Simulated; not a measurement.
# LuN: a point defect seen from the nuclei (P on an N site), part 3 of 3

Wanted: the field gradients around P on an N site in LuN, cell charge 0, before and after the neighbours move. The cell is a supercell built from a computed entry of the Materials Project. Planned: a single point, then a relaxation, then a check of dr2_threshold with ecutwfc with magnetization.

DFT, PBE, plane-wave PAW, default files, scalar-relativistic, as far as a step names no other. Earlier steps stand in the parts before.

## 4. A check on settings: scf.convergence.dr2_threshold = 1e-05, basis.ecutwfc = 300 eV, magnetization = spin_polarized: true

Contents of input.yaml:

```yaml
crystal:
  lattice:
    - [0.0, 7.0859285133, 7.0859285133]
    - [7.0859285133, 0.0, 7.0859285133]
    - [7.0859285133, 7.0859285133, 0.0]
  atoms:
    - { symbol: Lu, position: [0.0, 0.0, 0.0] }
    - { symbol: Lu, position: [0.0, 0.0, 0.3333333333] }
    - { symbol: Lu, position: [0.0, 0.0, 0.6666666667] }
    - { symbol: Lu, position: [0.0, 0.3333333333, 0.0] }
    - { symbol: Lu, position: [0.0, 0.3333333333, 0.3333333333] }
    - { symbol: Lu, position: [0.0, 0.3333333333, 0.6666666667] }
    - { symbol: Lu, position: [0.0, 0.6666666667, 0.0] }
    - { symbol: Lu, position: [0.0, 0.6666666667, 0.3333333333] }
    - { symbol: Lu, position: [0.0, 0.6666666667, 0.6666666667] }
    - { symbol: Lu, position: [0.3333333333, 0.0, 0.0] }
    - { symbol: Lu, position: [0.3333333333, 0.0, 0.3333333333] }
    - { symbol: Lu, position: [0.3333333333, 0.0, 0.6666666667] }
    - { symbol: Lu, position: [0.3333333333, 0.3333333333, 0.0] }
    - { symbol: Lu, position: [0.3333333333, 0.3333333333, 0.3333333333] }
    - { symbol: Lu, position: [0.3333333333, 0.3333333333, 0.6666666667] }
    - { symbol: Lu, position: [0.3333333333, 0.6666666667, 0.0] }
    - { symbol: Lu, position: [0.3333333333, 0.6666666667, 0.3333333333] }
    - { symbol: Lu, position: [0.3333333333, 0.6666666667, 0.6666666667] }
    - { symbol: Lu, position: [0.6666666667, 0.0, 0.0] }
    - { symbol: Lu, position: [0.6666666667, 0.0, 0.3333333333] }
    - { symbol: Lu, position: [0.6666666667, 0.0, 0.6666666667] }
    - { symbol: Lu, position: [0.6666666667, 0.3333333333, 0.0] }
    - { symbol: Lu, position: [0.6666666667, 0.3333333333, 0.3333333333] }
    - { symbol: Lu, position: [0.6666666667, 0.3333333333, 0.6666666667] }
    - { symbol: Lu, position: [0.6666666667, 0.6666666667, 0.0] }
    - { symbol: Lu, position: [0.6666666667, 0.6666666667, 0.3333333333] }
    - { symbol: Lu, position: [0.6666666667, 0.6666666667, 0.6666666667] }
    - { symbol: P, position: [0.1666666667, 0.1666666667, 0.1666666667] }
    - { symbol: "N", position: [0.1666666667, 0.1666666667, 0.5] }
    - { symbol: "N", position: [0.1666666667, 0.1666666667, 0.8333333333] }
    - { symbol: "N", position: [0.1666666667, 0.5, 0.1666666667] }
    - { symbol: "N", position: [0.1666666667, 0.5, 0.5] }
    - { symbol: "N", position: [0.1666666667, 0.5, 0.8333333333] }
    - { symbol: "N", position: [0.1666666667, 0.8333333333, 0.1666666667] }
    - { symbol: "N", position: [0.1666666667, 0.8333333333, 0.5] }
    - { symbol: "N", position: [0.1666666667, 0.8333333333, 0.8333333333] }
    - { symbol: "N", position: [0.5, 0.1666666667, 0.1666666667] }
    - { symbol: "N", position: [0.5, 0.1666666667, 0.5] }
    - { symbol: "N", position: [0.5, 0.1666666667, 0.8333333333] }
    - { symbol: "N", position: [0.5, 0.5, 0.1666666667] }
    - { symbol: "N", position: [0.5, 0.5, 0.5] }
    - { symbol: "N", position: [0.5, 0.5, 0.8333333333] }
    - { symbol: "N", position: [0.5, 0.8333333333, 0.1666666667] }
    - { symbol: "N", position: [0.5, 0.8333333333, 0.5] }
    - { symbol: "N", position: [0.5, 0.8333333333, 0.8333333333] }
    - { symbol: "N", position: [0.8333333333, 0.1666666667, 0.1666666667] }
    - { symbol: "N", position: [0.8333333333, 0.1666666667, 0.5] }
    - { symbol: "N", position: [0.8333333333, 0.1666666667, 0.8333333333] }
    - { symbol: "N", position: [0.8333333333, 0.5, 0.1666666667] }
    - { symbol: "N", position: [0.8333333333, 0.5, 0.5] }
    - { symbol: "N", position: [0.8333333333, 0.5, 0.8333333333] }
    - { symbol: "N", position: [0.8333333333, 0.8333333333, 0.1666666667] }
    - { symbol: "N", position: [0.8333333333, 0.8333333333, 0.5] }
    - { symbol: "N", position: [0.8333333333, 0.8333333333, 0.8333333333] }
kpoints:
  mp_grid: { grid: [3, 3, 3] }
scf:
  occupations: { method: fermi_dirac, width: 0.01 }
  convergence: { dr2_threshold: 1.0e-05 }
hamiltonian:
  xc: pbe
  pseudopotentials: { kind: paw }
output:
  forces: true
  stress: true
  populations: true
  efg:
    quadrupole_moments_barn: { Lu: 3.49, "N": 0.02044 }
    contact_densities: true
basis:
  ecutwfc: "300 eV"
magnetization:
  spin_polarized: true
```

The run is started by

```bash
dft run input.yaml --threads 4 --pin off --max-ram 8192MiB --backend cpu --events-out ev --progress --plain --runs-dir out
```

Standard output:

```text
Warning: basis.ecutwfc = 300 eV is below the records' recommended 420 eV, and the density's cutoff is lower with it unless basis.ecutrho_ratio is high enough to keep the records' density cutoff: compare with a run at a higher cutoff
Warning: scf.convergence.dr2_threshold = 1e-5 eV is looser than this run's default, which is 1e-7 eV or tighter. The error in the forces grows as the threshold's square root, so leave the key out unless less accurate forces are enough
[... 1 line left out ...]
Warning: RAYON_NUM_THREADS=4 ignored (pool sized by the plan → 4); use --threads N
Lu: projections on atomic orbitals take those of the free atom [Kr 4d10] 4f14 5s2 5p6 5d1 6s2, of charge +0.00 (hamiltonian.pseudopotentials.projection_atoms); the dataset's partial waves leave at most 5.1e-5 of an orbital's norm unspanned inside its sphere
Lu: output.efg is read without spin–orbit coupling, which moves field gradients at and beside such atoms by some per cent and up to a factor of two; PAW files take it under magnetization.noncollinear and magnetization.spin_orbit
Engine: dft, x86_64-unknown-linux-gnu
Pseudopotentials: kind: paw
Pseudopotential: Lu, paw, valence charge 25, recommended cutoff 420 eV (normal), Lu.paw
Pseudopotential: P, paw, valence charge 5, recommended cutoff 420 eV (normal), P.paw
Pseudopotential: N, paw, valence charge 5, recommended cutoff 420 eV (normal), N.paw
Functional definition: PBE
  parameter kappa = 0.804
  parameter beta = 0.06672455060314922
  exchange = pbe_x(kappa = kappa, mu = beta*pi^2/3)
  correlation = pbe_c(beta = beta)
Crystal: 54 atoms, lattice volume = 711.574 Å³
Basis set: ecut = 300 eV, 8393 PW (Γ), exchange–correlation on 120×120×120 points (8 copies of the dense FFT grid, shifted against one another)
Bands: 486, of which v1, the nominal top of the filled ones, is band 405 counted from 1 (404 counted from 0)
Symmetry: 48 space group operations
Space group: Fm-3m (ITA 225), of the structure as read, at distance tolerance 8.9e-5 Å
k-points: 4 of 27
Non-local potential: Lu, projectors of the file, l = 0: 3, l = 1: 2, l = 2: 2, l = 3: 3
Non-local potential: P, projectors of the file, l = 0: 2, l = 1: 2, l = 2: 2
Non-local potential: N, projectors of the file, l = 0: 2, l = 1: 2, l = 2: 1
PAW form: soft (Blöchl's): semilocal exchange-correlation on the pseudo side does not see the compensation charge
PAW one-centre angular grid: Lu, 590 points (default); XC on 64 Gauss nodes
PAW one-centre angular grid: P, 110 points (default); XC on 64 Gauss nodes
PAW one-centre angular grid: N, 110 points (default); XC on 64 Gauss nodes
Initial density: superposition of atomic densities (chi_scale 0.1, normalization cell, long waves kept (reshape's long-wave potential 0.10 eV rms))
Initial wavefunctions: pseudopotential atomic-orbital guess
Functional: x = pbe(κ = 0.804, μ = 0.2195149727645171), c = pbe(β = 0.06672455060314922)
iter 1 solved again at ethr=3.04e-3 eV; its pass at ethr=3.10e-3 eV (dr2=2.46e1 eV) is discarded
SCF iter   1: F=—  HF=-408601.230438 eV  |F-HF|=—  |Δ(HF+E_count)|=         —  Δρ=2.67e-2 (↑2.67e-2 ↓2.67e-2)  dr2=2.46e1  dr2_m=0.00e0  M=0.000 μB ∫|m|=0.000 μB  β_m=0.30  ethr=3.04e-3  ⟨swp⟩=5.2  Hψ=10670  notcnv=0
preconditioner: auto → Kerker (q_TF=auto, 2.788 Å⁻¹)  [metal: Δε(μ)=0.139 eV  Ē_g=13.872 eV  σ=0.010 eV  W_gap=0.50  n_scr=258 (ndim 8)  ℏωp=38.3 eV  f_vac=0.000  D(μ)=11.11/eV (n_scr^D=58)]
spin=Collinear: Kerker preconditioning applied to the charge; magnetization (m = ρ↑ − ρ↓) channel mixes plain (no charge-response kernel on spin).
SCF iter   2: F=—  HF=-408599.417495 eV  |F-HF|=—  |Δ(HF+E_count)|=    1.81e0  Δρ=2.07e-2 (↑2.07e-2 ↓2.07e-2)  dr2=1.64e1  dr2_m=0.00e0  M=0.000 μB ∫|m|=0.000 μB  β_m=0.65  ethr=3.04e-3  ⟨swp⟩=2.5  Hψ=2762  notcnv=0
[... 1 line left out ...]
spin=Collinear: Resta preconditioning applied to the charge; magnetization (m = ρ↑ − ρ↓) channel mixes plain (no charge-response kernel on spin).
[... 9 lines left out ...]
[... 102 lines left out ...]
  atom  36  N  V_zz =    +0.005347   η = 0.0000   by run symmetry: allowed   C_q = +0.0026 MHz
            electrostatic potential = -524.827849 V   contact ρ = 1415.153812 e/Å³   contact ρ_s (e/Å³): all electrons +0.000000, valence +0.000000
  atom  37  N  V_zz =    +0.231724   η = 0.0244   by run symmetry: allowed   C_q = +0.1145 MHz
            electrostatic potential = -524.808000 V   contact ρ = 1415.228685 e/Å³   contact ρ_s (e/Å³): all electrons -0.000000, valence +0.000000
  atom  38  N  V_zz =    +0.005347   η = 0.0000   by run symmetry: allowed   C_q = +0.0026 MHz
            electrostatic potential = -524.827849 V   contact ρ = 1415.153812 e/Å³   contact ρ_s (e/Å³): all electrons +0.000000, valence +0.000000
  atom  39  N  V_zz =    +0.231724   η = 0.0244   by run symmetry: allowed   C_q = +0.1145 MHz
            electrostatic potential = -524.808000 V   contact ρ = 1415.228685 e/Å³   contact ρ_s (e/Å³): all electrons -0.000000, valence +0.000000
  atom  40  N  V_zz =    +0.005347   η = 0.0000   by run symmetry: allowed   C_q = +0.0026 MHz
            electrostatic potential = -524.827849 V   contact ρ = 1415.153812 e/Å³   contact ρ_s (e/Å³): all electrons +0.000000, valence +0.000000
  atom  41  N  V_zz =    +0.005347   η = 0.0000   by run symmetry: allowed   C_q = +0.0026 MHz
            electrostatic potential = -524.827849 V   contact ρ = 1415.153812 e/Å³   contact ρ_s (e/Å³): all electrons +0.000000, valence +0.000000
  atom  42  N  V_zz =    +0.159266   η = 0.0000   by run symmetry: allowed   C_q = +0.0787 MHz
            electrostatic potential = -524.787678 V   contact ρ = 1415.253648 e/Å³   contact ρ_s (e/Å³): all electrons -0.000000, valence +0.000000
  atom  43  N  V_zz =    +0.231724   η = 0.0244   by run symmetry: allowed   C_q = +0.1145 MHz
            electrostatic potential = -524.808000 V   contact ρ = 1415.228685 e/Å³   contact ρ_s (e/Å³): all electrons -0.000000, valence +0.000000
  atom  44  N  V_zz =    +0.159266   η = 0.0000   by run symmetry: allowed   C_q = +0.0787 MHz
            electrostatic potential = -524.787678 V   contact ρ = 1415.253648 e/Å³   contact ρ_s (e/Å³): all electrons -0.000000, valence +0.000000
  atom  45  N  V_zz =    +0.159266   η = 0.0000   by run symmetry: allowed   C_q = +0.0787 MHz
            electrostatic potential = -524.787678 V   contact ρ = 1415.253648 e/Å³   contact ρ_s (e/Å³): all electrons -0.000000, valence +0.000000
  atom  46  N  V_zz =    +0.231724   η = 0.0244   by run symmetry: allowed   C_q = +0.1145 MHz
            electrostatic potential = -524.808000 V   contact ρ = 1415.228685 e/Å³   contact ρ_s (e/Å³): all electrons -0.000000, valence +0.000000
  atom  47  N  V_zz =    +0.231724   η = 0.0244   by run symmetry: allowed   C_q = +0.1145 MHz
            electrostatic potential = -524.808000 V   contact ρ = 1415.228685 e/Å³   contact ρ_s (e/Å³): all electrons -0.000000, valence +0.000000
  atom  48  N  V_zz =    +0.005347   η = 0.0000   by run symmetry: allowed   C_q = +0.0026 MHz
            electrostatic potential = -524.827849 V   contact ρ = 1415.153812 e/Å³   contact ρ_s (e/Å³): all electrons +0.000000, valence +0.000000
  atom  49  N  V_zz =    +0.231724   η = 0.0244   by run symmetry: allowed   C_q = +0.1145 MHz
            electrostatic potential = -524.808000 V   contact ρ = 1415.228685 e/Å³   contact ρ_s (e/Å³): all electrons -0.000000, valence +0.000000
  atom  50  N  V_zz =    +0.159266   η = 0.0000   by run symmetry: allowed   C_q = +0.0787 MHz
            electrostatic potential = -524.787678 V   contact ρ = 1415.253648 e/Å³   contact ρ_s (e/Å³): all electrons -0.000000, valence +0.000000
  atom  51  N  V_zz =    +0.159266   η = 0.0000   by run symmetry: allowed   C_q = +0.0787 MHz
            electrostatic potential = -524.787678 V   contact ρ = 1415.253648 e/Å³   contact ρ_s (e/Å³): all electrons -0.000000, valence +0.000000
  atom  52  N  V_zz =    +0.005347   η = 0.0000   by run symmetry: allowed   C_q = +0.0026 MHz
            electrostatic potential = -524.827849 V   contact ρ = 1415.153812 e/Å³   contact ρ_s (e/Å³): all electrons +0.000000, valence +0.000000
  atom  53  N  V_zz =    +0.159266   η = 0.0000   by run symmetry: allowed   C_q = +0.0787 MHz
            electrostatic potential = -524.787678 V   contact ρ = 1415.253648 e/Å³   contact ρ_s (e/Å³): all electrons -0.000000, valence +0.000000
  atom  54  N  V_zz =    +0.005347   η = 0.0000   by run symmetry: allowed   C_q = +0.0026 MHz
            electrostatic potential = -524.827849 V   contact ρ = 1415.153812 e/Å³   contact ρ_s (e/Å³): all electrons +0.000000, valence +0.000000
--- Band table (eV; the first three rows and the last of 8) ---
[... 4 lines left out ...]
--- Löwdin populations: 54 sites ---
  site symbol       q [e]    m [muB]
[... 54 lines left out ...]
  spilling = 0.001379 (of n_electrons = 810.000000)
```

Run time: 62 s. Hardware: 4 threads of Intel Xeon Platinum 8488C (Sapphire Rapids), shared host; peak memory 4.2 GiB.

At the end: no gap over 0.1 eV on the mesh, largest force 3.921 eV/Å, pressure 7.5 GPa.

What changed since step 2 (V_zz in 10²¹ V/m²):

| site | atoms | V_zz, PBE | V_zz, new settings | η, PBE | η, new settings |
| --- | --- | --- | --- | --- | --- |
| P | 28 | 0.00 | 0.00 | – | – |
| Lu2 | 2, 4, 5, … | -5.08 | -4.98 | 0.00 | 0.00 |
| N29 | 29, 30, 31, … | 0.24 | 0.23 | 0.01 | 0.02 |
| Lu1 | 1, 3, 7, … | 0.081 | 0.082 | 0.00 | 0.00 |
| N42 | 42, 44, 45, … | 0.16 | 0.16 | 0.00 | 0.00 |
| Lu6 | 6, 8, 9, … | 0.35 | 0.36 | 0.45 | 0.50 |
| N32 | 32, 36, 38, … | 0.005 | 0.005 | 0.00 | 0.00 |
| Lu27 | 27 | 0.00 | 0.00 | – | – |

The sizes of the gradients above 0.15 moved by 2.6 % in the median, 4 % at the site that moves most (small gradients counted from 0.15; N29, 0.24 to 0.23). The free energy moved by +166.3 meV/atom. These settings are under the usual standard, and the error shows.

## 5. Spectra that follow from step 3

¹⁴N (I = 1, Q = 20.44 mb) in zero field: pure quadrupole lines, for atoms at rest. Strengths are squared matrix elements for a powder, against the strongest line of the same site.

| site | count | line (MHz) | strength |
| --- | --- | --- | --- |
| N29 | 12 | 0.045 | 1.00 |
| N29 | 12 | 0.046 | 1.00 |
| N29 | 12 | 0.091 | 1.00 |
| N42 | 6 | 0.188 | 1.00 |
| N32 | 8 | 0.020 | 1.00 |

## 6. What came out

The summary covers parts 1 to 3.

| quantity | value |
| --- | --- |
| state (step 3) | no gap over 0.1 eV on the mesh, largest force 0.007 eV/Å, pressure 7.8 GPa |
| V_zz by site, step 3 (10²¹ V/m²) | P 0.00, Lu2 -10.47, N29 -0.18, Lu1 0.97, N42 -0.51, Lu6 -1.54, N32 0.053, Lu27 0.00 |
| largest C_Q in size, step 3 | 884 MHz, ¹⁷⁵Lu at Lu2 |
| step 3 (ions relaxed) against step 2 | over a factor of two in the median, over a factor of two at the site that moves most (small gradients counted from 0.15; Lu1, 0.081 to 0.97), with a change of sign at N29, N42, Lu6 |
| step 4 (scf.convergence.dr2_threshold = 1e-05, basis.ecutwfc = 300 eV, magnetization = spin_polarized: true) against step 2, before relaxation | 2.6 % in the median, 4 % at the site that moves most (small gradients counted from 0.15; N29, 0.24 to 0.23); coarse settings |

**Reading.** The largest gradient sits at Lu2 (5 N at 2.25–2.39 Å, 1 P at 2.50 Å). The relaxation kept the symmetry Fm-3m, so a distorted place of lower energy may have been missed. With states at the Fermi level, this mesh doesn't settle the gradients near the defect. Relaxing moved atoms by up to 0.14 Å and single gradients by over a factor of two in size at the worst site (over a factor of two in the median) (gradients over 0.15 counted), so small moves matter. The highest ¹⁴N quadrupole line lies at 0.188 MHz, too low for direct NQR; such couplings are read from NMR line shapes. The run isn't spin-polarised, and a state with spin may lie lower. The defect repeats with the cell of 54 atoms, so it feels its images: sites between two images don't show the values beside a lone defect, and zeros or small values of η there can come from the images' arrangement. The defect cell has no gap above 0.1 eV on its mesh, so the values hang on the smearing and the k-mesh. The cell keeps the host's lattice, where the PBE pressure is 8 GPa. The program warns that gradients near heavy atoms lack spin–orbit coupling.
